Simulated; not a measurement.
A run of the program is set up as follows.

File input.yaml:

```yaml
crystal:
  lattice:
    - [4.4644198847, 0.0, 0.0]
    - [-2.2322099423, 3.8663010333, 0.0]
    - [0.0, 0.0, 8.008631]
  atoms:
    - { symbol: Eu, position: [0.6666666667, 0.3333333333, 0.0], spin: 7.0 }
    - { symbol: Cs, position: [0.0, 0.0, 0.5] }
hamiltonian:
  xc: pbe
  pseudopotentials: { kind: paw }
magnetization:
  spin_polarized: true
kpoints:
  mp_grid: { grid: [7, 7, 4] }
scf:
  occupations: { method: fermi_dirac, width: 0.05 }
output:
  forces: true
  stress: true
  eigenvalues: true
  write_density: true
  write_potential: true
  elf: true
  volumetric_format: npy
```

Potentials or basis: built-in PAW.

Command:

```bash
$ dft run input.yaml --threads 2 --pin off --max-ram 5120MiB --backend cpu --events-out ev --progress --plain --runs-dir out
```

Problem. Estimate the net moment.

Solution. 7.72 μB per cell.

Problem. Estimate the pressure.

Solution. -0.2 GPa.

Problem. Estimate the absolute moment.

Solution. 7.72 μB per cell.

Caveat: spin-orbit coupling is left out, which moves the levels of the heavy elements; without U or exact exchange the f levels are misplaced, which can close gaps and shift moments and volumes. The state reached can hang on the start; a lower one may exist.

Timing: the PBE single point behind this (2 atoms in its input) took 13 s of wall time on 2 threads of Arm Neoverse V2, with a peak memory of 0.45 GiB. The host was shared, and the program was a development build.
